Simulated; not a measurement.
# C2H5ClSSi: single points with varied inputs, part 2 of 2

Gaussian basis; the settings change from run to run. Earlier steps stand in the parts before.

**7. B3LYP5/aug-cc-pVTZ**

This run has relativity set to none.

File in.yaml:

```yaml
crystal:
  periodic: [false, false, false]
  atoms:
    - {symbol: C, position_ang: [-1.588869, 0.711309, 0.316384]}
    - {symbol: C, position_ang: [-0.365816, 0.755386, -0.197800]}
    - {symbol: Cl, position_ang: [0.385063, 2.277819, -0.559291]}
    - {symbol: Si, position_ang: [0.651047, -0.764986, -0.578764]}
    - {symbol: S, position_ang: [2.478984, -0.815839, 0.513205]}
    - {symbol: H, position_ang: [-2.166784, 1.604628, 0.527332]}
    - {symbol: H, position_ang: [-2.042545, -0.248906, 0.536878]}
    - {symbol: H, position_ang: [-0.212247, -1.932992, -0.268446]}
    - {symbol: H, position_ang: [1.065622, -0.761810, -2.000789]}
    - {symbol: H, position_ang: [1.878645, -0.875708, 1.714291]}
basis:
  gaussian: {orbitals: aug-cc-pVTZ}
hamiltonian: {xc: {name: B3LYP5}, pseudopotentials: {relativity: none}}
output: {forces: true}
```

Command:

```sh
> dft run in.yaml --threads 4 --pin off --events-out ev --progress --plain --max-ram 10444MiB
```

Output, cut to the lines that bear on the results:

```text
Functional definition: B3LYP5
  name "B3LYP5"
  cite "Stephens, Devlin, Chabalowski & Frisch, J. Phys. Chem. 98, 11623 (1994) doi:10.1021/j100096a001"
  cite "Becke, Phys. Rev. A 38, 3098 (1988) doi:10.1103/PhysRevA.38.3098"
  cite "Lee, Yang & Parr, Phys. Rev. B 37, 785 (1988) doi:10.1103/PhysRevB.37.785"
  cite "Vosko, Wilk & Nusair, Can. J. Phys. 58, 1200 (1980) doi:10.1139/p80-159"
[...]
1768 factors; their error is unknown
[...]
mean field -33388.46515705 eV, -1227.0034630071 hartree, gradient 5.6e-5 eV, S^2 0.000000; 0 other end points of the search recorded, 0 dependent functions left out
[...]
reference -33388.46549118 eV, -1227.0034752860 hartree; 32, 32 occupied and 325, 325 virtual orbitals, 1768 factors
Total energy: -33388.46549118 eV, -1227.0034752860 hartree
Atom 0 at    -1.588869     0.711309     0.316384 Å, force    -0.152955     0.005485     0.058615 eV/Å
Atom 1 at    -0.365816     0.755386    -0.197800 Å, force    -0.268159    -0.324887     0.111818 eV/Å
Atom 2 at     0.385063     2.277819    -0.559291 Å, force     0.224434     0.552116    -0.127368 eV/Å
Atom 3 at     0.651047    -0.764986    -0.578764 Å, force    -0.195451    -0.194706    -0.275840 eV/Å
Atom 4 at     2.478984    -0.815839     0.513205 Å, force     0.339304    -0.042150     0.142562 eV/Å
Atom 5 at    -2.166784     1.604628     0.527332 Å, force     0.018593    -0.069395    -0.005412 eV/Å
Atom 6 at    -2.042545    -0.248906     0.536878 Å, force     0.005032     0.080705    -0.004904 eV/Å
Atom 7 at    -0.212247    -1.932992    -0.268446 Å, force     0.028323     0.013549    -0.017915 eV/Å
Atom 8 at     1.065622    -0.761810    -2.000789 Å, force    -0.012669    -0.011035     0.023309 eV/Å
Atom 9 at     1.878645    -0.875708     1.714291 Å, force     0.013548    -0.009682     0.095137 eV/Å
Dipole moment:    -0.366622    -0.179368     0.153892 e Å
```

It took 14 s on 4 threads of AMD EPYC 7R43, shared host; peak memory 1.7 GiB.

Largest force 0.609 eV/Å, dipole 2.10 D.

**8. B3LYP/6-31G**

This run has coordinates scaled by 1.05.

File in.yaml:

```yaml
crystal:
  periodic: [false, false, false]
  atoms:
    - {symbol: C, position_ang: [-1.668313, 0.746874, 0.332203]}
    - {symbol: C, position_ang: [-0.384107, 0.793155, -0.207690]}
    - {symbol: Cl, position_ang: [0.404316, 2.391709, -0.587256]}
    - {symbol: Si, position_ang: [0.683600, -0.803235, -0.607703]}
    - {symbol: S, position_ang: [2.602934, -0.856631, 0.538865]}
    - {symbol: H, position_ang: [-2.275124, 1.684859, 0.553699]}
    - {symbol: H, position_ang: [-2.144672, -0.261351, 0.563722]}
    - {symbol: H, position_ang: [-0.222859, -2.029641, -0.281869]}
    - {symbol: H, position_ang: [1.118903, -0.799901, -2.100829]}
    - {symbol: H, position_ang: [1.972577, -0.919493, 1.800005]}
basis:
  gaussian: {orbitals: 6-31G}
hamiltonian: {xc: {name: B3LYP}}
output: {forces: true}
```

Launched as before.

Output, cut to the lines that bear on the results:

```text
Functional definition: B3LYP
  name "B3LYP"
  cite "Stephens, Devlin, Chabalowski & Frisch, J. Phys. Chem. 98, 11623 (1994) doi:10.1021/j100096a001"
  cite "Becke, Phys. Rev. A 38, 3098 (1988) doi:10.1103/PhysRevA.38.3098"
  cite "Lee, Yang & Parr, Phys. Rev. B 37, 785 (1988) doi:10.1103/PhysRevB.37.785"
  cite "Vosko, Wilk & Nusair, Can. J. Phys. 58, 1200 (1980) doi:10.1139/p80-159"
[...]
835 factors; integrals over basis functions are off by at most 3.2e-4 eV
[...]
mean field -33388.13434879 eV, -1226.9913060276 hartree, gradient 2.1e-5 eV, S^2 0.000000; 0 other end points of the search recorded, 0 dependent functions left out
[...]
reference -33388.13461555 eV, -1226.9913158311 hartree; 32, 32 occupied and 35, 35 virtual orbitals, 835 factors
Total energy: -33388.13461555 eV, -1226.9913158311 hartree
Atom 0 at    -1.668313     0.746874     0.332203 Å, force     1.239436     0.116910    -0.521928 eV/Å
Atom 1 at    -0.384107     0.793155    -0.207690 Å, force    -2.323978    -1.130695     1.017659 eV/Å
Atom 2 at     0.404316     2.391709    -0.587256 Å, force    -0.002255     0.151266    -0.015589 eV/Å
Atom 3 at     0.683600    -0.803235    -0.607703 Å, force    -0.819776     0.113584    -0.776413 eV/Å
Atom 4 at     2.602934    -0.856631     0.538865 Å, force    -0.336386    -0.072744     0.673120 eV/Å
Atom 5 at    -2.275124     1.684859     0.553699 Å, force     0.873250    -1.360059    -0.332067 eV/Å
Atom 6 at    -2.144672    -0.261351     0.563722 Å, force     0.686891     1.442918    -0.327091 eV/Å
Atom 7 at    -0.222859    -2.029641    -0.281869 Å, force     0.520790     0.714883    -0.161458 eV/Å
Atom 8 at     1.118903    -0.799901    -2.100829 Å, force    -0.268935    -0.001105     0.920626 eV/Å
Atom 9 at     1.972577    -0.919493     1.800005 Å, force     0.430962     0.025043    -0.476859 eV/Å
Dipole moment:    -0.600503    -0.277151     0.167356 e Å
```

Wall time 1.5 s (4 threads of AMD EPYC 7R43, shared host).

Largest force 2.778 eV/Å, dipole 3.28 D.

**9. B97/6-31G**

Options: atoms shaken by 0.03 Å, the search for lower states set to off.

File in.yaml:

```yaml
crystal:
  periodic: [false, false, false]
  atoms:
    - {symbol: C, position_ang: [-1.604692, 0.702137, 0.377283]}
    - {symbol: C, position_ang: [-0.294320, 0.760073, -0.161061]}
    - {symbol: Cl, position_ang: [0.370083, 2.290324, -0.585956]}
    - {symbol: Si, position_ang: [0.642871, -0.762899, -0.591800]}
    - {symbol: S, position_ang: [2.438692, -0.740411, 0.536762]}
    - {symbol: H, position_ang: [-2.158021, 1.598942, 0.552676]}
    - {symbol: H, position_ang: [-1.998030, -0.281301, 0.573178]}
    - {symbol: H, position_ang: [-0.189748, -1.945007, -0.243994]}
    - {symbol: H, position_ang: [1.124377, -0.776871, -2.020386]}
    - {symbol: H, position_ang: [1.907600, -0.931943, 1.751755]}
basis:
  gaussian: {orbitals: 6-31G}
hamiltonian: {xc: {name: B97}}
scf: {lower_state_search: off}
output: {forces: true}
```

Same command.

Output, cut to the lines that bear on the results:

```text
Functional definition: B97
  name "B97"
  cite "Becke, J. Chem. Phys. 107, 8554 (1997) doi:10.1063/1.475007"
[...]
      + integral(e_c_pw_opposite_spin*poly(b97_u_opposite, cos0, cos1, cos2))
[...]
835 factors; integrals over basis functions are off by at most 2.8e-4 eV
[...]
mean field -33381.75188820 eV, -1226.7567549273 hartree, gradient 3.5e-6 eV, S^2 0.000000; 0 other end points of the search recorded, 0 dependent functions left out
[...]
reference -33381.75191035 eV, -1226.7567557412 hartree; 32, 32 occupied and 35, 35 virtual orbitals, 835 factors
Total energy: -33381.75191035 eV, -1226.7567557412 hartree
Atom 0 at    -1.604692     0.702137     0.377283 Å, force     3.912126    -0.267301    -1.555125 eV/Å
Atom 1 at    -0.294320     0.760073    -0.161061 Å, force    -5.150079    -1.195039     1.588544 eV/Å
Atom 2 at     0.370083     2.290324    -0.585956 Å, force     1.106969     2.204778    -0.535158 eV/Å
Atom 3 at     0.642871    -0.762899    -0.591800 Å, force    -0.445100    -0.670754    -1.221671 eV/Å
Atom 4 at     2.438692    -0.740411     0.536762 Å, force     2.266745    -0.096544     0.180216 eV/Å
Atom 5 at    -2.158021     1.598942     0.552676 Å, force    -0.522768     0.414498     0.246753 eV/Å
Atom 6 at    -1.998030    -0.281301     0.573178 Å, force    -0.416146    -0.158703     0.225468 eV/Å
Atom 7 at    -0.189748    -1.945007    -0.243994 Å, force    -0.219005    -0.145587    -0.041784 eV/Å
Atom 8 at     1.124377    -0.776871    -2.020386 Å, force    -0.200089     0.020171     0.187943 eV/Å
Atom 9 at     1.907600    -0.931943     1.751755 Å, force    -0.332653    -0.105518     0.924814 eV/Å
Dipole moment:    -0.628131    -0.238446     0.135603 e Å
Checks for a lower state left out: stability, starts, cluster_reference, orbital_swaps, neighbouring_geometries, increment
```

It took 2.3 s on 4 threads of AMD EPYC 7R43, shared host.

Largest force 5.520 eV/Å, dipole 3.29 D.

**10. SPW92/def2-mTZVP**

File in.yaml:

```yaml
crystal:
  periodic: [false, false, false]
  atoms:
    - {symbol: C, position_ang: [-1.588869, 0.711309, 0.316384]}
    - {symbol: C, position_ang: [-0.365816, 0.755386, -0.197800]}
    - {symbol: Cl, position_ang: [0.385063, 2.277819, -0.559291]}
    - {symbol: Si, position_ang: [0.651047, -0.764986, -0.578764]}
    - {symbol: S, position_ang: [2.478984, -0.815839, 0.513205]}
    - {symbol: H, position_ang: [-2.166784, 1.604628, 0.527332]}
    - {symbol: H, position_ang: [-2.042545, -0.248906, 0.536878]}
    - {symbol: H, position_ang: [-0.212247, -1.932992, -0.268446]}
    - {symbol: H, position_ang: [1.065622, -0.761810, -2.000789]}
    - {symbol: H, position_ang: [1.878645, -0.875708, 1.714291]}
basis:
  gaussian: {orbitals: def2-mTZVP}
hamiltonian: {xc: {name: SPW92}}
```

Launched as before.

Output:

```text
Functional definition: SPW92
  name "SPW92"
  cite "Dirac, Proc. Camb. Phil. Soc. 26, 376 (1930) doi:10.1017/S0305004100016108"
  cite "Slater, Phys. Rev. 81, 385 (1951) doi:10.1103/PhysRev.81.385"
  cite "Perdew & Wang, Phys. Rev. B 45, 13244 (1992) doi:10.1103/PhysRevB.45.13244"
  exchange = slater_x
  correlation = pw_c
1257 factors; their error is unknown
mean field evaluation 1: about -33249.5096 eV, gradient 7.4e1 eV
mean field evaluation 2: about -33211.7502 eV, gradient 1.3e2 eV
mean field evaluation 4: about -33262.0631 eV, gradient 1.5e1 eV
mean field evaluation 8: about -33262.6336 eV, gradient 9.7e-2 eV
mean field evaluation 16: about -33262.5968 eV, gradient 9.4e-5 eV
mean field -33262.59679783 eV, -1222.3778861222 hartree, gradient 4.7e-5 eV, S^2 0.000000; 0 other end points of the search recorded, 0 dependent functions left out
reference -33262.59683819 eV, -1222.3778876055 hartree; 32, 32 occupied and 87, 87 virtual orbitals, 1257 factors
Total energy: -33262.59683819 eV, -1222.3778876055 hartree
```

Wall time 0.75 s (4 threads of AMD EPYC 7R43, shared host).

**11. The runs in one table**

| level | charge | multiplicity | geometry | functions | energy (eV) | time |
| --- | --- | --- | --- | --- | --- | --- |
| BLYP/def2-TZVPD | 0 | 1 | relaxed | 254 | -33391.882 | 24 s |
| B3LYP5/aug-cc-pVDZ | 0 | 1 | relaxed | 172 | -33462.007 | 5.5 s |
| wPBEh/6-31G | 0 | 1 | shaken | 67 | -33374.403 | 1.1 s |
| PBEsol/def2-mTZVPP | 0 | 1 | relaxed | 144 | -33315.966 | 7 s |
| PBE-QIDH/def2-SVPD | 0 | 1 | shaken | 158 | -33349.415 | 3 s |
| B3LYP5/aug-cc-pVTZ | 0 | 1 | relaxed | 357 | -33388.465 | 14 s |
| B3LYP/6-31G | 0 | 1 | scaled | 67 | -33388.135 | 1.5 s |
| B97/6-31G | 0 | 1 | shaken | 67 | -33381.752 | 2.3 s |
| SPW92/def2-mTZVP | 0 | 1 | relaxed | 119 | -33262.597 | 0.75 s |

**12. Summary of results**

What follows sums up all 2 parts.

| quantity | value |
| --- | --- |
| runs | 9 |
| quickest | SPW92/def2-mTZVP, 0.75 s |
| slowest | BLYP/def2-TZVPD, 24 s |
| spread of total energies, same state and geometry | 199.4 eV |
| dipole, same state and geometry | 2.05 to 2.12 D |

Run time spans a factor of 32, from SPW92/def2-mTZVP to BLYP/def2-TZVPD. The jobs differ in tasks and options as well as level. Total energies at one charge and spin differ by 199 eV between levels, so only differences within one level mean anything. Some of these runs are scalar-relativistic and others not, which shifts the totals of all-electron atoms past neon by eV; core potentials, where a basis has them, take the core out of the total altogether. At the PBE0-D4/def2-TZVP geometry and in the same state, runs without warnings or point charges leave forces up to 0.87 eV/Å (B3LYP5/aug-cc-pVDZ), against 5.5 eV/Å where the atoms were moved. At that geometry and state the dipole changes by 3 % between the lowest and highest value.
